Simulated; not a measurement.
**Sn2ClF3: checks on the settings of a gradient run**

More tests of how the quadrupolar parameters of Sn2ClF3 respond to changes of cell, atoms or settings. The cell is a COD entry. Its positions were relaxed in an earlier run. Planned: a check of algorithm with beta; a check of method with width with dr2_threshold with lower_state_search.

Method: DFT, PBE, plane-wave PAW, default files, scalar-relativistic, as far as a step names no other.

### Step 1. The structure to begin with

The structure is cubic, space group P2_13 (No. 198). Conventional cell: a = 7.880 Å, b = 7.880 Å, c = 7.880 Å, α = 90.00°, β = 90.00°, γ = 90.00°. Sn (site symmetry 3) is surrounded by 3 F at 2.15 Å. Sn (site symmetry 3) has 3 F at 2.21 Å and 3 Cl at 3.16 Å as nearest neighbours. Cl (site symmetry 3) is surrounded by 6 Sn at 3.16 to 3.30 Å and 6 F at 3.19 to 3.25 Å. F (site symmetry 1) is surrounded by 2 Sn at 2.15 to 2.21 Å.

Structure file:

```
Sn Cl F
1.0
     7.88000    0.00000    0.00000
     0.00000    7.88000    0.00000
     0.00000    0.00000    7.88000
Sn Cl F
8 4 12
Direct
  0.60420 0.60393 0.60396
  0.89580 0.39607 0.10396
  0.10420 0.89607 0.39604
  0.39580 0.10393 0.89604
  0.92895 0.92906 0.92916
  0.57105 0.07094 0.42916
  0.42895 0.57094 0.07084
  0.07105 0.42906 0.57084
  0.25993 0.25990 0.26030
  0.24007 0.74010 0.76030
  0.75993 0.24010 0.73970
  0.74007 0.75990 0.23970
  0.12066 0.86918 0.12454
  0.37934 0.13082 0.62454
  0.62066 0.63082 0.87546
  0.87934 0.36918 0.37546
  0.86878 0.12457 0.12061
  0.63122 0.87543 0.62061
  0.36878 0.37543 0.87939
  0.13122 0.62457 0.37939
  0.12439 0.12077 0.86901
  0.37561 0.87923 0.36901
  0.62439 0.37923 0.13099
  0.87561 0.62077 0.63099
```

The earlier run gave: gap on the mesh 3.59 eV, largest force 0.026 eV/Å, pressure 0.9 GPa.

The printed gradients, by site:

| site | atoms | first shell | V_zz (10²¹ V/m²) | η | C_Q (MHz) |
| --- | --- | --- | --- | --- | --- |
| Sn1 | 1, 2, 3, 4 | 3 F at 2.15 Å; also 3 Cl at 3.30 Å | -18.85 | 0.00 | – |
| Sn5 | 5, 6, 7, 8 | 3 F at 2.21 Å, 3 Cl at 3.16 Å | -13.98 | 0.00 | – |
| Cl | 9, 10, 11, 12 | 6 Sn at 3.16–3.30 Å, 3 F at 3.19 Å; also 6 F at 3.25–3.44 Å | -2.38 | 0.01 | 4.67 (³⁵Cl) |
| F13 | 13, 14, 15, 16, … | 2 Sn at 2.15–2.21 Å, angle 129° | 9.12 | 0.45 | – |
| F21 | 21, 22, 23, 24 | 2 Sn at 2.15–2.21 Å, angle 129° | 9.11 | 0.45 | – |

C_Q = eQV_zz/h, which is 24.18 MHz for Q = 1 b and V_zz = 10²¹ V/m²; η = (V_xx − V_yy)/V_zz. Quadrupole moments are those of Pyykkö's year-2017 table. A dash under C_Q marks elements without a common quadrupolar isotope.

### Step 2. A check on settings: scf.mixing.algorithm = anderson, scf.mixing.beta = 0.3

Input file input.yaml:

```yaml
crystal:
  lattice:
    - [7.88, 0.0, 0.0]
    - [0.0, 7.88, 0.0]
    - [0.0, 0.0, 7.88]
  atoms:
    - { symbol: Sn, position: [0.6042015492, 0.6039317603, 0.6039624253] }
    - { symbol: Sn, position: [0.8957984508, 0.3960682397, 0.1039624253] }
    - { symbol: Sn, position: [0.1042015492, 0.8960682397, 0.3960375747] }
    - { symbol: Sn, position: [0.3957984508, 0.1039317603, 0.8960375747] }
    - { symbol: Sn, position: [0.928950412, 0.9290579881, 0.929163664] }
    - { symbol: Sn, position: [0.571049588, 0.0709420119, 0.429163664] }
    - { symbol: Sn, position: [0.428950412, 0.5709420119, 0.070836336] }
    - { symbol: Sn, position: [0.071049588, 0.4290579881, 0.570836336] }
    - { symbol: Cl, position: [0.2599300304, 0.2599010513, 0.2602968] }
    - { symbol: Cl, position: [0.2400699696, 0.7400989487, 0.7602968] }
    - { symbol: Cl, position: [0.7599300304, 0.2400989487, 0.7397032] }
    - { symbol: Cl, position: [0.7400699696, 0.7599010513, 0.2397032] }
    - { symbol: F, position: [0.1206586532, 0.8691847334, 0.1245425696] }
    - { symbol: F, position: [0.3793413468, 0.1308152666, 0.6245425696] }
    - { symbol: F, position: [0.6206586532, 0.6308152666, 0.8754574304] }
    - { symbol: F, position: [0.8793413468, 0.3691847334, 0.3754574304] }
    - { symbol: F, position: [0.8687757996, 0.1245653418, 0.1206066403] }
    - { symbol: F, position: [0.6312242004, 0.8754346582, 0.6206066403] }
    - { symbol: F, position: [0.3687757996, 0.3754346582, 0.8793933597] }
    - { symbol: F, position: [0.1312242004, 0.6245653418, 0.3793933597] }
    - { symbol: F, position: [0.1243904922, 0.1207676357, 0.8690084874] }
    - { symbol: F, position: [0.3756095078, 0.8792323643, 0.3690084874] }
    - { symbol: F, position: [0.6243904922, 0.3792323643, 0.1309915126] }
    - { symbol: F, position: [0.8756095078, 0.6207676357, 0.6309915126] }
kpoints:
  mp_grid: { grid: [3, 3, 3] }
scf:
  occupations: { method: fermi_dirac, width: 0.02 }
  mixing: { algorithm: anderson, beta: 0.3 }
hamiltonian:
  xc: pbe
  pseudopotentials: { kind: paw }
output:
  forces: true
  stress: true
  populations: true
  efg:
    quadrupole_moments_barn: { Sn: -0.132, Cl: -0.08112 }
    contact_densities: true
```

Command:

```bash
$ dft run input.yaml --threads 4 --pin off --max-ram 8192MiB --backend cpu --events-out ev --progress --plain --runs-dir out
```

What it wrote:

```text
Warning: RAYON_NUM_THREADS=4 ignored (pool sized by the plan → 4); use --threads N
Sn: output.efg is read without spin–orbit coupling, which moves field gradients at and beside such atoms by some per cent and up to a factor of two; PAW files take it under magnetization.noncollinear and magnetization.spin_orbit
Engine: dft, aarch64-unknown-linux-gnu
Pseudopotentials: kind: paw
Pseudopotential: Sn, paw, valence charge 14, recommended cutoff 420 eV (normal), Sn.paw
Pseudopotential: Cl, paw, valence charge 7, recommended cutoff 420 eV (normal), Cl.paw
Pseudopotential: F, paw, valence charge 7, recommended cutoff 420 eV (normal), F.paw
Functional definition: PBE
  parameter kappa = 0.804
  parameter beta = 0.06672455060314922
  exchange = pbe_x(kappa = kappa, mu = beta*pi^2/3)
  correlation = pbe_c(beta = beta)
Crystal: 24 atoms, lattice volume = 489.304 Å³
Basis set: ecut = 420 eV, 9627 PW (Γ), exchange–correlation on 108×108×108 points (8 copies of the dense FFT grid, shifted against one another)
Bands: 136, of which v1, the nominal top of the filled ones, is band 112 counted from 1 (111 counted from 0)
Symmetry: 4 space group operations
Space group: P212121 (ITA 19), of the structure as read, at distance tolerance 7.9e-5 Å
k-points: 8 of 27 (time reversal used)
Non-local potential: Sn, projectors of the file, l = 0: 2, l = 1: 2, l = 2: 2, l = 3: 2
Non-local potential: Cl, projectors of the file, l = 0: 2, l = 1: 2, l = 2: 2
Non-local potential: F, projectors of the file, l = 0: 2, l = 1: 2, l = 2: 1
PAW form: soft (Blöchl's): semilocal exchange-correlation on the pseudo side does not see the compensation charge
PAW one-centre angular grid: Sn, 590 points (default); XC on 64 Gauss nodes
PAW one-centre angular grid: Cl, 110 points (default); XC on 64 Gauss nodes
PAW one-centre angular grid: F, 110 points (default); XC on 64 Gauss nodes
Initial density: superposition of atomic densities (neutral atoms: chi_scale 0, normalization atom), corrected by the library's trained network
Initial wavefunctions: pseudopotential atomic-orbital guess
Functional: x = pbe(κ = 0.804, μ = 0.2195149727645171), c = pbe(β = 0.06672455060314922)
SCF iter   1: F=—  HF=-62225.674417 eV  |F-HF|=—  |Δ(HF+E_count)|=         —  Δρ=1.58e-3  dr2=1.62e-2  ethr=1.77e-3  ⟨swp⟩=6.0  Hψ=4154  notcnv=0
preconditioner: auto → Resta (q_TF=auto, 2.395 Å⁻¹)  ε∞=3.2  [insulator: Δε(μ)=3.623 eV  Ē_g=17.106 eV  σ=0.020 eV  W_gap=1.00  n_scr=122 (ndim 8)  ℏωp=25.1 eV  f_vac=0.086  D(μ)=0.00/eV (n_scr^D=0)  ε∞_Penn≈3.2]
SCF iter   2: F=—  HF=-62225.675311 eV  |F-HF|=—  |Δ(HF+E_count)|=   8.94e-4  Δρ=8.42e-4  dr2=4.55e-3  ethr=7.24e-6  ⟨swp⟩=2.0  Hψ=2205  notcnv=0  defer=109  κ⁻¹=1.0e0(r=1)
SCF iter   3: F=—  HF=-62225.675983 eV  |F-HF|=—  |Δ(HF+E_count)|=   6.71e-4  Δρ=4.74e-4  dr2=1.16e-3  ethr=2.03e-6  ⟨swp⟩=2.0  Hψ=1083  notcnv=0  defer=109  κ⁻¹=1.5e-2(r=2)
SCF iter   4: F=—  HF=-62225.676645 eV  |F-HF|=—  |Δ(HF+E_count)|=   6.62e-4  Δρ=2.15e-4  dr2=2.22e-4  ethr=5.16e-7  ⟨swp⟩=2.0  Hψ=1397  notcnv=0  defer=109  κ⁻¹=5.1e-4(r=3)
SCF iter   5: F=—  HF=-62225.676761 eV  |F-HF|=—  |Δ(HF+E_count)|=   1.16e-4  Δρ=7.25e-5  dr2=3.52e-5  ethr=9.89e-8  ⟨swp⟩=2.0  Hψ=1429  notcnv=0  defer=109  κ⁻¹=8.8e-5(r=4)
SCF iter   6: F=—  HF=-62225.676947 eV  |F-HF|=—  |Δ(HF+E_count)|=   1.87e-4  Δρ=4.28e-5  dr2=7.53e-6  ethr=1.57e-8  ⟨swp⟩=2.0  Hψ=1493  notcnv=0  defer=109  κ⁻¹=1.4e-5(r=5)
SCF iter   7: F=—  HF=-62225.676955 eV  |F-HF|=—  |Δ(HF+E_count)|=   7.34e-6  Δρ=1.66e-5  dr2=1.29e-6  ethr=3.36e-9  ⟨swp⟩=2.0  Hψ=1397  notcnv=0  defer=109  κ⁻¹=4.3e-6(r=6)
SCF iter   8: F=—  HF=-62225.676956 eV  |F-HF|=—  |Δ(HF+E_count)|=   8.85e-7  Δρ=7.75e-6  dr2=2.57e-7  ethr=5.77e-10  ⟨swp⟩=2.0  Hψ=1397  notcnv=0  defer=109  κ⁻¹=5.1e-7(r=7)
SCF iter   9: F=-62225.676956 eV  HF=-62225.676956 eV  |F-HF|=3.28e-8  |Δ(HF+E_count)|=   1.88e-7  Δρ=4.02e-6  dr2=5.76e-8  ethr=4.46e-11  ⟨swp⟩=10.1  Hψ=5039  notcnv=0
SCF 1 converged in 9 iterations: F = -62225.676956 eV  dr2 = 5.76e-8
SCF converged after 9 iterations
Stability not checked: this state was not tested for a lower state beside it, because the mixer in use, unlike msr1, does not test its closes by its own steps (another_mixer; see scf.mixing.algorithm and scf.lower_state_search)
Free energy (F): -62225.676956 eV
Harris-Foulkes:  -62225.676956 eV  (|F-HF|=3.28e-8)
Internal energy: -62225.676956 eV  (E = F + TS)
E sigma→0 (E₀):  -62225.676956 eV
Fermi energy:    6.045201 eV
--- Per-component energies (eV) ---
  E_band       = -1668.880392
  E_kinetic    = 4594.052750
  E_local      = -18322.442853  (includes V_loc(G=0)·N_el)
  E_nonlocal   = 731.729845
  E_hartree    = 8691.714081
  E_xc         = -4447.642967
  E_vxc        = -2480.494214  (∫ρ·V_xc dr)
  E_paw        = -38105.424184  (= ΣΔE_a)
  E_vpaw       = -3575.178828  (= ΣTr[D̂ρ^β])
  E_aug_tail   = 0.025037  (compensation charges beyond the density's cutoff)
  E_ewald      = -15367.688667
  E_smearing   = -0.000000  (= −TS)
  E_closure    = 0.000000  (closes the sum)
  Σ components = -62225.676956   (vs F -62225.676956, Δ=0.00e0)
--- Forces (eV/Å), atoms counted from 1 ---
  atom   1  Sn    -0.01446473    -0.01454863    -0.01535756
  atom   2  Sn     0.01446473     0.01454863    -0.01535756
  atom   3  Sn    -0.01446473     0.01454863     0.01535756
  atom   4  Sn     0.01446473    -0.01454863     0.01535756
  atom   5  Sn     0.01425744     0.01388164     0.01293786
  atom   6  Sn    -0.01425744    -0.01388164     0.01293786
  atom   7  Sn     0.01425744    -0.01388164    -0.01293786
  atom   8  Sn    -0.01425744     0.01388164    -0.01293786
  atom   9  Cl     0.00006357     0.00063810    -0.00075604
  atom  10  Cl    -0.00006357    -0.00063810    -0.00075604
  atom  11  Cl     0.00006357    -0.00063810     0.00075604
  atom  12  Cl    -0.00006357     0.00063810     0.00075604
  atom  13  F     -0.00277668    -0.00011733    -0.01386527
  atom  14  F      0.00277668     0.00011733    -0.01386527
  atom  15  F     -0.00277668     0.00011733     0.01386527
  atom  16  F      0.00277668    -0.00011733     0.01386527
  atom  17  F      0.00150302    -0.01392362    -0.00276240
  atom  18  F     -0.00150302     0.01392362    -0.00276240
  atom  19  F      0.00150302     0.01392362     0.00276240
  atom  20  F     -0.00150302    -0.01392362     0.00276240
  atom  21  F     -0.01526162    -0.00475876     0.00080037
  atom  22  F      0.01526162     0.00475876     0.00080037
  atom  23  F     -0.01526162     0.00475876    -0.00080037
  atom  24  F      0.01526162    -0.00475876    -0.00080037
  max |Σ_I F_I| component: 1.73e-18 eV/Å
--- Stress (GPa, compression-positive) ---
        0.923994       0.000000       0.000000
        0.000000       0.925281       0.000000
        0.000000       0.000000       0.923843
  P = ⅓ Tr σ = 0.9244 GPa (9.244 kbar)
--- PAW observables at the nuclei: V_zz in 10²¹ V/m², potentials from the cell's mean, atoms counted from 1 ---
  atom   1  Sn V_zz =   -18.850352   η = 0.0007   by run symmetry: allowed   C_q = +60.1655 MHz
            electrostatic potential = -8167.882397 V   contact ρ = 1236480.968768 e/Å³
  atom   2  Sn V_zz =   -18.850352   η = 0.0007   by run symmetry: allowed   C_q = +60.1655 MHz
            electrostatic potential = -8167.882397 V   contact ρ = 1236480.968768 e/Å³
  atom   3  Sn V_zz =   -18.850352   η = 0.0007   by run symmetry: allowed   C_q = +60.1655 MHz
            electrostatic potential = -8167.882397 V   contact ρ = 1236480.968768 e/Å³
  atom   4  Sn V_zz =   -18.850352   η = 0.0007   by run symmetry: allowed   C_q = +60.1655 MHz
            electrostatic potential = -8167.882397 V   contact ρ = 1236480.968768 e/Å³
  atom   5  Sn V_zz =   -13.984279   η = 0.0031   by run symmetry: allowed   C_q = +44.6343 MHz
            electrostatic potential = -8167.863892 V   contact ρ = 1236500.419882 e/Å³
  atom   6  Sn V_zz =   -13.984279   η = 0.0031   by run symmetry: allowed   C_q = +44.6343 MHz
            electrostatic potential = -8167.863892 V   contact ρ = 1236500.419882 e/Å³
  atom   7  Sn V_zz =   -13.984279   η = 0.0031   by run symmetry: allowed   C_q = +44.6343 MHz
            electrostatic potential = -8167.863892 V   contact ρ = 1236500.419882 e/Å³
  atom   8  Sn V_zz =   -13.984279   η = 0.0031   by run symmetry: allowed   C_q = +44.6343 MHz
            electrostatic potential = -8167.863892 V   contact ρ = 1236500.419882 e/Å³
  atom   9  Cl V_zz =    -2.379493   η = 0.0083   by run symmetry: allowed   C_q = +4.6673 MHz
            electrostatic potential = -1776.083311 V   contact ρ = 24096.162976 e/Å³
  atom  10  Cl V_zz =    -2.379493   η = 0.0083   by run symmetry: allowed   C_q = +4.6673 MHz
            electrostatic potential = -1776.083311 V   contact ρ = 24096.162976 e/Å³
  atom  11  Cl V_zz =    -2.379493   η = 0.0083   by run symmetry: allowed   C_q = +4.6673 MHz
            electrostatic potential = -1776.083311 V   contact ρ = 24096.162976 e/Å³
  atom  12  Cl V_zz =    -2.379493   η = 0.0083   by run symmetry: allowed   C_q = +4.6673 MHz
            electrostatic potential = -1776.083311 V   contact ρ = 24096.162976 e/Å³
  atom  13  F  V_zz =    +9.121283   η = 0.4505   by run symmetry: allowed
            electrostatic potential = -737.118750 V   contact ρ = 3128.668926 e/Å³
  atom  14  F  V_zz =    +9.121283   η = 0.4505   by run symmetry: allowed
            electrostatic potential = -737.118750 V   contact ρ = 3128.668926 e/Å³
  atom  15  F  V_zz =    +9.121283   η = 0.4505   by run symmetry: allowed
            electrostatic potential = -737.118750 V   contact ρ = 3128.668926 e/Å³
  atom  16  F  V_zz =    +9.121283   η = 0.4505   by run symmetry: allowed
            electrostatic potential = -737.118750 V   contact ρ = 3128.668926 e/Å³
  atom  17  F  V_zz =    +9.117101   η = 0.4511   by run symmetry: allowed
            electrostatic potential = -737.119933 V   contact ρ = 3128.669319 e/Å³
  atom  18  F  V_zz =    +9.117101   η = 0.4511   by run symmetry: allowed
            electrostatic potential = -737.119933 V   contact ρ = 3128.669319 e/Å³
  atom  19  F  V_zz =    +9.117101   η = 0.4511   by run symmetry: allowed
            electrostatic potential = -737.119933 V   contact ρ = 3128.669319 e/Å³
  atom  20  F  V_zz =    +9.117101   η = 0.4511   by run symmetry: allowed
            electrostatic potential = -737.119933 V   contact ρ = 3128.669319 e/Å³
  atom  21  F  V_zz =    +9.107630   η = 0.4522   by run symmetry: allowed
            electrostatic potential = -737.120387 V   contact ρ = 3128.670144 e/Å³
  atom  22  F  V_zz =    +9.107630   η = 0.4522   by run symmetry: allowed
            electrostatic potential = -737.120387 V   contact ρ = 3128.670144 e/Å³
  atom  23  F  V_zz =    +9.107630   η = 0.4522   by run symmetry: allowed
            electrostatic potential = -737.120387 V   contact ρ = 3128.670144 e/Å³
  atom  24  F  V_zz =    +9.107630   η = 0.4522   by run symmetry: allowed
            electrostatic potential = -737.120387 V   contact ρ = 3128.670144 e/Å³
--- Band table (eV; the first three rows and the last of 8) ---
  k-point 0: bands = ["-18.4515", "-18.3837", "-18.3837", "-18.3835", "-18.3197", "-18.3187", "-18.3180", "-18.2704", "-18.2699", "-18.2690", "-18.2674", "-18.2657", "-15.8890", "-15.8890", "-15.8890", "-15.8858", "-15.8858", "-15.8642", "-15.8641", "-15.8641", "-15.8563", "-15.8562", "-15.8524", "-15.8524", "-15.8523", "-15.8499", "-15.8498", "-15.8498", "-15.8378", "-15.8377", "-15.8377", "-15.8331", "-15.8329", "-15.8024", "-15.8023", "-15.8023", "-15.7969", "-15.7969", "-15.7969", "-15.7929", "-15.7627", "-15.7004", "-15.7003", "-15.7003", "-15.5739", "-15.5738", "-15.5738", "-15.4343", "-15.4342", "-15.4269", "-15.4269", "-15.4268", "-8.9220", "-8.9079", "-8.9079", "-8.9078", "-3.2675", "-2.7344", "-2.7324", "-2.7323", "-2.1877", "-2.1864", "-2.1854", "-0.6617", "-0.4246", "-0.4241", "-0.4230", "-0.3419", "-0.3394", "-0.1505", "-0.1501", "-0.1495", "0.2278", "0.2306", "0.2522", "0.2529", "0.2529", "0.3962", "0.3966", "0.3980", "0.4157", "0.7463", "0.7470", "0.7471", "1.1417", "1.1432", "1.1438", "1.1914", "1.1934", "1.2863", "1.2874", "1.2874", "1.5414", "2.0807", "2.0823", "2.0829", "2.5001", "2.5048", "2.5067", "2.6744", "2.6749", "2.6781", "2.8211", "2.8219", "2.8239", "3.1393", "3.1428", "3.1432", "4.1586", "4.2035", "4.2041", "4.2047", "7.8313", "7.8321", "7.8323", "8.2799", "8.2804", "8.2815", "9.2904", "9.2915", "9.2947", "9.3912", "9.3975", "9.5267", "9.5289", "9.5514", "10.2831", "10.2832", "10.2846", "10.5128", "10.5138", "10.5140", "11.4050", "11.4056", "11.4067", "12.2928"]
[... 3 lines left out ...]
--- Löwdin populations: 24 sites ---
  site symbol       q [e]
     0     Sn     12.9552
     1     Sn     12.9552
     2     Sn     12.9552
     3     Sn     12.9552
     4     Sn     12.9765
     5     Sn     12.9765
     6     Sn     12.9765
     7     Sn     12.9765
     8     Cl      7.4049
     9     Cl      7.4049
    10     Cl      7.4049
    11     Cl      7.4049
    12      F      7.5019
    13      F      7.5019
    14      F      7.5019
    15      F      7.5019
    16      F      7.5019
    17      F      7.5019
    18      F      7.5019
    19      F      7.5019
    20      F      7.5019
    21      F      7.5019
    22      F      7.5019
    23      F      7.5019
  spilling = 0.002815 (of n_electrons = 224.000000)
```

It took 47 s on 4 threads of Arm Neoverse N1, shared host; peak memory 1.7 GiB.

The run ends with gap on the mesh 3.59 eV, largest force 0.026 eV/Å, pressure 0.9 GPa.

Against step 1 (V_zz in 10²¹ V/m²):

| site | atoms | V_zz, PBE relaxed | V_zz, new settings | η, PBE relaxed | η, new settings |
| --- | --- | --- | --- | --- | --- |
| Sn1 | 1, 2, 3, … | -18.85 | -18.85 | 0.00 | 0.00 |
| Sn5 | 5, 6, 7, … | -13.98 | -13.98 | 0.00 | 0.00 |
| Cl | 9, 10, 11, … | -2.38 | -2.38 | 0.01 | 0.01 |
| F13 | 13, 14, 15, … | 9.12 | 9.12 | 0.45 | 0.45 |
| F21 | 21, 22, 23, … | 9.11 | 9.11 | 0.45 | 0.45 |

The sizes of the gradients above 0.15 moved by less than 0.1 % at any site. The free energy stayed within 0.1 meV/atom.

[end of part 1 of 2]
